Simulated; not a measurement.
# BeBH (singlet): the correlation ladder at distance B1–Be2 = 2.263 Å, cc-pVDZ, part 2 of 2

Gaussian basis; cc-pVDZ, core rule «outside noble gas», up to 2 orbitals frozen. Earlier steps stand in the parts before.

## 8. CCSDT(Q) on UHF

Input file in.yaml:

```yaml
crystal:
  periodic: [false, false, false]
  atoms:
    - {symbol: B, position_ang: [0.000000, 0.000000, 1.956893]}
    - {symbol: Be, position_ang: [0.000000, 0.000000, -0.306107]}
    - {symbol: H, position_ang: [0.000000, 0.000000, -1.650786]}
basis:
  gaussian: {orbitals: cc-pVDZ}
magnetization: {spin_polarized: true, initial_magnetization: 0}
correlation: {method: ccsdt_q, electrons: outside_noble_gas}
```

Started as:

```
> dft run in.yaml --threads 1 --pin off --events-out ev --progress --plain --max-ram 2393MiB
```

The program printed:

```text
Functional definition: HF
  name "HF"
  cite "Fock, Z. Phys. 61, 126 (1930) doi:10.1007/BF01340294"
  parent pbe
  exchange = exact_x
  correlation = 0
577 factors; integrals over basis functions are off by at most 1.9e-7 eV
mean field evaluation 1: about -1079.6456 eV, gradient 7.4e0 eV
mean field evaluation 2: about -1079.6820 eV, gradient 7.5e0 eV
mean field evaluation 4: about -1080.7864 eV, gradient 7.6e-1 eV
mean field evaluation 8: about -1080.8017 eV, gradient 1.0e-3 eV
mean field evaluation 16: about -1081.1907 eV, gradient 6.9e-2 eV
mean field evaluation 32: about -1080.8017 eV, gradient 1.1e-4 eV
mean field evaluation 64: about -1077.6855 eV, gradient 1.0e-3 eV
mean field evaluation 96: about -1078.8896 eV, gradient 1.0e0 eV
mean field evaluation 128: about -1077.9907 eV, gradient 6.4e-1 eV
mean field evaluation 160: about -1081.1739 eV, gradient 4.1e-1 eV
mean field evaluation 192: about -1081.1365 eV, gradient 2.7e-1 eV
mean field evaluation 224: about -1078.2666 eV, gradient 5.7e0 eV
mean field evaluation 256: about -1066.9308 eV, gradient 1.3e1 eV
mean field evaluation 288: about -1081.1897 eV, gradient 1.4e-1 eV
mean field evaluation 320: about -1077.6791 eV, gradient 2.9e-1 eV
mean field evaluation 352: about -1076.6991 eV, gradient 4.7e0 eV
mean field evaluation 384: about -1080.6464 eV, gradient 3.4e-3 eV
mean field evaluation 416: about -1077.6855 eV, gradient 6.4e-3 eV
mean field evaluation 448: about -1075.0524 eV, gradient 7.9e0 eV
mean field evaluation 480: about -1078.7174 eV, gradient 7.2e-1 eV
mean field evaluation 512: about -1080.6443 eV, gradient 2.2e-1 eV
mean field evaluation 544: about -1080.6464 eV, gradient 5.4e-4 eV
mean field evaluation 576: about -1080.6431 eV, gradient 2.7e-1 eV
mean field evaluation 608: about -1078.7462 eV, gradient 4.3e-2 eV
mean field evaluation 640: about -1077.7139 eV, gradient 4.6e-1 eV
mean field evaluation 672: about -1077.9084 eV, gradient 1.1e-2 eV
mean field evaluation 704: about -1080.6430 eV, gradient 3.3e-1 eV
mean field evaluation 736: about -1080.6464 eV, gradient 4.0e-4 eV
mean field evaluation 768: about -1079.6204 eV, gradient 5.8e0 eV
mean field evaluation 800: about -1077.8369 eV, gradient 6.2e-1 eV
mean field evaluation 832: about -1078.2967 eV, gradient 7.2e0 eV
mean field evaluation 864: about -1080.8017 eV, gradient 1.1e-3 eV
mean field evaluation 896: about -1080.6454 eV, gradient 1.3e-1 eV
mean field evaluation 928: about -1078.7038 eV, gradient 4.9e-1 eV
mean field evaluation 960: about -1078.7492 eV, gradient 7.0e-2 eV
mean field evaluation 992: about -1077.7553 eV, gradient 1.3e0 eV
mean field evaluation 1024: about -1080.9023 eV, gradient 9.3e-1 eV
mean field evaluation 1056: about -1077.0300 eV, gradient 3.4e-2 eV
mean field evaluation 1088: about -1075.5542 eV, gradient 1.4e0 eV
mean field evaluation 1120: about -1077.0299 eV, gradient 7.4e-4 eV
mean field evaluation 1152: about -1080.7570 eV, gradient 6.0e-1 eV
mean field evaluation 1184: about -1074.9726 eV, gradient 1.8e0 eV
mean field evaluation 1216: about -1075.6070 eV, gradient 6.4e-2 eV
mean field evaluation 1248: about -1078.7338 eV, gradient 3.2e-1 eV
mean field -1081.19106832 eV, -39.7330389030 hartree, gradient 7.2e-6 eV, S^2 0.761344; 20 other end points of the search recorded, 0 dependent functions left out
determinant -1081.19106832 eV, -39.7330389030 hartree, with singles and doubles -1084.17566994 eV, -39.8427209898 hartree
determinant -1080.64636331 eV, -39.7130213633 hartree, with singles and doubles -1083.55987860 eV, -39.8200910752 hartree
determinant -1078.75041535 eV, -39.6433465607 hartree, with singles and doubles -1081.96677938 eV, -39.7615457589 hartree
determinant -1078.74302884 eV, -39.6430751115 hartree, with singles and doubles -1081.97728268 eV, -39.7619317478 hartree
determinant -1077.90841321 eV, -39.6124035529 hartree, with singles and doubles -1081.03220744 eV, -39.7272008736 hartree
determinant -1077.68551922 eV, -39.6042123497 hartree, with singles and doubles -1081.27791715 eV, -39.7362305388 hartree
determinant -1080.80168089 eV, -39.7187291789 hartree, with singles and doubles -1084.27023409 eV, -39.8461961582 hartree
2 core orbitals not correlated: weight in the atoms' cores, before any rotation towards them, 1.000 or more for the frozen orbitals, at most 0.000 for the correlated occupied ones
reference -1081.19106832 eV, -39.7330389030 hartree; 3, 3 occupied and 28, 28 virtual orbitals, 577 factors
second order -2.04037016 eV of doubles, -0.00000000 eV of singles
cycle   1  -2.58754880 eV  change   -5.5e-1 eV  update   7.5e-2
cycle   2  -2.95911480 eV  change   -3.7e-1 eV  update   4.4e-2
cycle   3  -3.03330216 eV  change   -7.4e-2 eV  update   2.5e-2
cycle   4  -3.06784403 eV  change   -3.5e-2 eV  update   1.7e-2
cycle   5  -3.08458250 eV  change   -1.7e-2 eV  update   1.2e-2
cycle   6  -3.09380748 eV  change   -9.2e-3 eV  update   9.4e-3
cycle   7  -3.10541909 eV  change   -1.2e-2 eV  update   8.1e-3
cycle   8  -3.11388610 eV  change   -8.5e-3 eV  update   7.3e-3
cycle   9  -3.11819591 eV  change   -4.3e-3 eV  update   6.7e-3
cycle  10  -3.12740560 eV  change   -9.2e-3 eV  update   6.3e-3
cycle  11  -3.15134837 eV  change   -2.4e-2 eV  update   5.7e-3
cycle  12  -3.15792828 eV  change   -6.6e-3 eV  update   4.9e-3
cycle  13  -3.17134457 eV  change   -1.3e-2 eV  update   4.2e-3
cycle  14  -3.17662850 eV  change   -5.3e-3 eV  update   2.5e-3
cycle  15  -3.17651940 eV  change    1.1e-4 eV  update   2.2e-3
cycle  16  -3.17872385 eV  change   -2.2e-3 eV  update   1.1e-3
cycle  17  -3.17860469 eV  change    1.2e-4 eV  update   7.2e-4
cycle  18  -3.17897313 eV  change   -3.7e-4 eV  update   3.5e-4
cycle  19  -3.17920899 eV  change   -2.4e-4 eV  update   2.1e-4
cycle  20  -3.17928115 eV  change   -7.2e-5 eV  update   1.2e-4
cycle  21  -3.17932125 eV  change   -4.0e-5 eV  update   8.0e-5
cycle  22  -3.17926869 eV  change    5.3e-5 eV  update   5.5e-5
cycle  23  -3.17923557 eV  change    3.3e-5 eV  update   3.8e-5
cycle  24  -3.17923263 eV  change    2.9e-6 eV  update   3.4e-5
cycle  25  -3.17928016 eV  change   -4.8e-5 eV  update   3.3e-5
cycle  26  -3.17935826 eV  change   -7.8e-5 eV  update   2.9e-5
cycle  27  -3.17942687 eV  change   -6.9e-5 eV  update   2.3e-5
cycle  28  -3.17947278 eV  change   -4.6e-5 eV  update   1.9e-5
cycle  29  -3.17950172 eV  change   -2.9e-5 eV  update   1.4e-5
cycle  30  -3.17952259 eV  change   -2.1e-5 eV  update   9.7e-6
cycle  31  -3.17953534 eV  change   -1.3e-5 eV  update   6.5e-6
cycle  32  -3.17954399 eV  change   -8.7e-6 eV  update   4.6e-6
cycle  33  -3.17954974 eV  change   -5.7e-6 eV  update   3.3e-6
cycle  34  -3.17954939 eV  change    3.5e-7 eV  update   2.0e-6
cycle  35  -3.17954724 eV  change    2.1e-6 eV  update   1.1e-6
cycle  36  -3.17954646 eV  change    7.8e-7 eV  update   6.6e-7
cycle  37  -3.17954648 eV  change   -2.0e-8 eV  update   5.0e-7
cycle  38  -3.17954697 eV  change   -4.8e-7 eV  update   3.7e-7
cycle  39  -3.17954736 eV  change   -3.9e-7 eV  update   2.7e-7
cycle  40  -3.17954750 eV  change   -1.4e-7 eV  update   2.2e-7
cycle  41  -3.17954761 eV  change   -1.1e-7 eV  update   1.9e-7
cycle  42  -3.17954764 eV  change   -3.4e-8 eV  update   1.9e-7
cycle   1  -3.17954761 eV  update   1.7e-7
cycle   2  -3.17954761 eV  change    7.1e-9 eV  update   1.4e-7
cycle   3  -3.17954762 eV  change   -1.5e-8 eV  update   1.4e-7
cycle   4  -3.17954775 eV  change   -1.3e-7 eV  update   1.3e-7
cycle   5  -3.17954812 eV  change   -3.7e-7 eV  update   1.1e-7
cycle   6  -3.17954851 eV  change   -3.9e-7 eV  update   8.3e-8
cycle   7  -3.17954873 eV  change   -2.2e-7 eV  update   4.9e-8
perturbative correction -0.00639833 eV, -0.0002351343 hartree
Total energy: -1084.37701538 eV, -39.8501202979 hartree
```

It took 14 s on 1 thread of Intel Xeon at 2.60GHz, shared host.

From the report: ⟨S²⟩ of the determinant 0.761 (pure singlet: 0.00); correlation -3.1859 eV; T1 0.180; largest double amplitude 0.11. The determinant of CCSDT(Q) (⟨S²⟩ 0.76) is far from a pure spin state, so its energy mixes those of several spin states; high orders of coupled cluster remove much of that, low ones don't.

## 9. CASSCF and MRCISD+Q, 2 electrons in 2 orbitals

in.yaml: that of step 8 with these lines changed.

```diff
@@ -8,3 +8,2 @@
   gaussian: {orbitals: cc-pVDZ}
-magnetization: {spin_polarized: true, initial_magnetization: 0}
-correlation: {method: ccsdt_q, electrons: outside_noble_gas}
+correlation: {method: fic_mrcisd_q, electrons: outside_noble_gas, active_space: {window: {electrons: 2, orbitals: 2}}}
```

Launched as before.

The program printed:

```text
Functional definition: HF
  name "HF"
  cite "Fock, Z. Phys. 61, 126 (1930) doi:10.1007/BF01340294"
  parent pbe
  exchange = exact_x
  correlation = 0
307 factors; integrals over basis functions are off by at most 7.4e-4 eV
mean field evaluation 1: about -1079.6454 eV, gradient 1.0e1 eV
mean field evaluation 2: about -1079.6816 eV, gradient 1.1e1 eV
mean field evaluation 4: about -1080.7872 eV, gradient 1.1e0 eV
mean field evaluation 8: about -1080.8016 eV, gradient 1.3e-3 eV
mean field evaluation 16: about -1077.6918 eV, gradient 1.3e-1 eV
mean field evaluation 32: about -1076.8519 eV, gradient 5.4e0 eV
mean field -1080.80164495 eV, -39.7187278583 hartree, gradient 5.7e-6 eV, S^2 0.000000; 4 other end points of the search recorded, 0 dependent functions left out; unrestricted orbitals would lower it
reference -1080.80164495 eV, -39.7187278583 hartree; 5, 5 occupied and 28, 28 virtual orbitals, 307 factors
state -1081.37360815 eV, -39.7397471182 hartree
contracted CI cycle   1: correlation 0.00000000 eV, 0.0000000000 hartree, residual 1.07e1 eV
contracted CI cycle   2: correlation -2.57902585 eV, -0.0947774520 hartree, residual 2.23e0 eV
contracted CI cycle   3: correlation -2.72271380 eV, -0.1000578865 hartree, residual 9.09e-1 eV
contracted CI cycle   4: correlation -2.75198505 eV, -0.1011335853 hartree, residual 4.45e-1 eV
contracted CI cycle   5: correlation -2.75924347 eV, -0.1014003274 hartree, residual 2.53e-1 eV
contracted CI cycle   6: correlation -2.76163998 eV, -0.1014883973 hartree, residual 1.48e-1 eV
contracted CI cycle   7: correlation -2.76230712 eV, -0.1015129144 hartree, residual 7.76e-2 eV
contracted CI cycle   8: correlation -2.76249322 eV, -0.1015197534 hartree, residual 4.17e-2 eV
contracted CI cycle   9: correlation -2.76254496 eV, -0.1015216548 hartree, residual 2.25e-2 eV
contracted CI cycle  10: correlation -2.76256243 eV, -0.1015222968 hartree, residual 1.35e-2 eV
contracted CI cycle  11: correlation -2.76256797 eV, -0.1015225004 hartree, residual 6.93e-3 eV
contracted CI cycle  12: correlation -2.76256942 eV, -0.1015225537 hartree, residual 3.51e-3 eV
contracted CI cycle  13: correlation -2.76256982 eV, -0.1015225683 hartree, residual 1.73e-3 eV
contracted CI cycle  14: correlation -2.76256991 eV, -0.1015225715 hartree, residual 7.84e-4 eV
state -1081.37360815 eV, -39.7397471182 hartree; corrected -1084.39595912 eV, -39.8508164675 hartree
Total energy: -1084.39595912 eV, -39.8508164675 hartree
```

It took 0.57 s on 1 thread of Intel Xeon at 2.60GHz, shared host.

From the report: 2 determinants; active occupations 1.91, 0.09.

## 10. CASSCF and NEVPT2, 2 electrons in 2 orbitals

in.yaml: that of step 9 with these lines changed.

```diff
@@ -8,2 +8,2 @@
   gaussian: {orbitals: cc-pVDZ}
-correlation: {method: fic_mrcisd_q, electrons: outside_noble_gas, active_space: {window: {electrons: 2, orbitals: 2}}}
+correlation: {method: sc_nevpt2, electrons: outside_noble_gas, active_space: {window: {electrons: 2, orbitals: 2}}}
```

Same command.

The program printed:

```text
Functional definition: HF
  name "HF"
  cite "Fock, Z. Phys. 61, 126 (1930) doi:10.1007/BF01340294"
  parent pbe
  exchange = exact_x
  correlation = 0
307 factors; integrals over basis functions are off by at most 7.4e-4 eV
mean field evaluation 1: about -1079.6454 eV, gradient 1.0e1 eV
mean field evaluation 2: about -1079.6816 eV, gradient 1.1e1 eV
mean field evaluation 4: about -1080.7872 eV, gradient 1.1e0 eV
mean field evaluation 8: about -1080.8016 eV, gradient 1.3e-3 eV
mean field evaluation 16: about -1077.6918 eV, gradient 1.3e-1 eV
mean field evaluation 32: about -1076.8519 eV, gradient 5.4e0 eV
mean field -1080.80164495 eV, -39.7187278583 hartree, gradient 5.7e-6 eV, S^2 0.000000; 4 other end points of the search recorded, 0 dependent functions left out; unrestricted orbitals would lower it
reference -1080.80164495 eV, -39.7187278583 hartree; 5, 5 occupied and 28, 28 virtual orbitals, 307 factors
state -1081.37360815 eV, -39.7397471182 hartree
state -1081.37360815 eV, -39.7397471182 hartree; corrected -1083.34031248 eV, -39.8120221691 hartree
Total energy: -1083.34031248 eV, -39.8120221691 hartree
```

It took 0.36 s on 1 thread of Intel Xeon at 2.60GHz, shared host.

From the report: 2 determinants; active occupations 1.91, 0.09.

## 11. Full CI

in.yaml: that of step 10 with these lines changed.

```diff
@@ -8,2 +8,2 @@
   gaussian: {orbitals: cc-pVDZ}
-correlation: {method: sc_nevpt2, electrons: outside_noble_gas, active_space: {window: {electrons: 2, orbitals: 2}}}
+correlation: {method: fci, electrons: outside_noble_gas}
```

Same command.

The program printed:

```text
Functional definition: HF
  name "HF"
  cite "Fock, Z. Phys. 61, 126 (1930) doi:10.1007/BF01340294"
  parent pbe
  exchange = exact_x
  correlation = 0
577 factors; integrals over basis functions are off by at most 1.9e-7 eV
mean field evaluation 1: about -1079.6456 eV, gradient 1.0e1 eV
mean field evaluation 2: about -1079.6820 eV, gradient 1.1e1 eV
mean field evaluation 4: about -1080.7864 eV, gradient 1.1e0 eV
mean field evaluation 8: about -1080.8017 eV, gradient 1.0e-3 eV
mean field evaluation 16: about -1077.6880 eV, gradient 1.2e-1 eV
mean field evaluation 32: about -1076.8513 eV, gradient 5.4e0 eV
mean field -1080.80168089 eV, -39.7187291789 hartree, gradient 2.3e-6 eV, S^2 0.000000; 4 other end points of the search recorded, 0 dependent functions left out; unrestricted orbitals would lower it
determinant -1080.80168089 eV, -39.7187291789 hartree, with singles and doubles -1084.27021299 eV, -39.8461953825 hartree
determinant -1077.68551922 eV, -39.6042123497 hartree, with singles and doubles -1081.27854817 eV, -39.7362537283 hartree
2 core orbitals not correlated: weight in the atoms' cores, before any rotation towards them, 1.000 or more for the frozen orbitals, at most 0.000 for the correlated occupied ones
reference -1080.80168089 eV, -39.7187291789 hartree; 3, 3 occupied and 28, 28 virtual orbitals, 577 factors
state -1084.38067662 eV, -39.8502548463 hartree
Total energy: -1084.38067662 eV, -39.8502548463 hartree
```

Run time: 26 s. Hardware: 1 thread of Intel Xeon at 2.60GHz, shared host; peak memory 0.53 GiB.

From the report: 5,065,957 determinants, symmetry A1.

## 12. How many determinants matter

Natural occupations of the FCI state about the gap (report; correlated orbitals 1 to 10): 1.953, 1.910, 1.840, 0.075, 0.075, 0.044, 0.019, 0.019, 0.014, 0.009. The count of effectively unpaired electrons, Σ n²(2 − n)², is 0.18; a single determinant of this spin has 0.

## 13. The ladder

The yardstick is full CI for this spin, exact in this basis with these frozen cores. Rows without a time are mean-field rows or come out of runs for another level: lower rungs of the coupled-cluster runs, CASSCF and MRCISD of the multireference runs, or the Hartree-Fock search.

Differences are taken before rounding.

| method | energy from the lowest RHF (meV) | from FCI (meV) | time |
| --- | --- | --- | --- |
| RHF | 0.0 | +3579.0 |  |
| UHF | -389.4 | +3189.6 |  |
| RMP2 | -2442.7 | +1136.3 |  |
| UMP2 | -2429.7 | +1149.3 |  |
| CISD | -3253.0 | +326.0 | 0.63 s |
| RCCSD | -3469.0 | +110.0 |  |
| UCCSD | -3456.4 | +122.6 |  |
| RCCSD(T) | -3546.6 | +32.4 | 0.39 s |
| UCCSD(T) | -3537.6 | +41.4 | 2.7 s |
| BCCD(T) | -3546.7 | +32.3 | 0.48 s |
| RCCSDT | -3570.7 | +8.3 |  |
| UCCSDT | -3569.0 | +10.1 |  |
| RCCSDT(Q) | -3576.4 | +2.7 | 1.3 s |
| UCCSDT(Q) | -3575.4 | +3.7 | 14 s |
| CASSCF pair | -572.0 | +3007.1 |  |
| NEVPT2 pair | -2538.7 | +1040.4 | 0.36 s |
| MRCISD pair | -3334.5 | +244.5 |  |
| MRCISD+Q pair | -3594.3 | -15.3 | 0.57 s |
| FCI | -3579.0 | 0 | 26 s |

Among the levels timed on like hardware and quicker than the yardstick, those that no quicker one beats, quickest first: NEVPT2 pair (0.36 s, +1040.4 meV); RCCSD(T) (0.39 s, +32.4 meV); BCCD(T) (0.48 s, +32.3 meV); MRCISD+Q pair (0.57 s, -15.3 meV); RCCSDT(Q) (1.3 s, +2.7 meV). Runs this short are mostly start-up, so their order is noise.

## 14. Summary of results

What follows sums up all 2 parts.

| quantity | value |
| --- | --- |
| FCI from the RHF energy | -3.5790 eV |
| RMP2 from FCI | +1136.3 meV |
| UMP2 from FCI | +1149.3 meV |
| RCCSD from FCI | +110.0 meV |
| RCCSD(T) from FCI | +32.4 meV |
| UCCSD(T) from FCI | +41.4 meV |
| RCCSDT(Q) from FCI | +2.7 meV |
| UCCSDT(Q) from FCI | +3.7 meV |
| NEVPT2 pair from FCI | +1040.4 meV |
| MRCISD+Q pair from FCI | -15.3 meV |
| levels within 1 kcal/mol (43 meV) | RCCSD(T), UCCSD(T), BCCD(T), RCCSDT, UCCSDT, RCCSDT(Q), UCCSDT(Q), MRCISD+Q pair |
| T1 diagnostic | 0.015 |
| effectively unpaired electrons | 0.18 |

RCCSD(T) lands +32.4 meV from the yardstick (0.9 % of the correlation energy). MRCISD+Q pair falls below full CI: the +Q correction isn't variational, and the cores differ from full CI's. One determinant dominates. Of the multireference levels listed MRCISD+Q pair comes nearest in total energy (-15.3 meV), which doesn't show that its space is the better one. These misses are within one basis, not against nature.
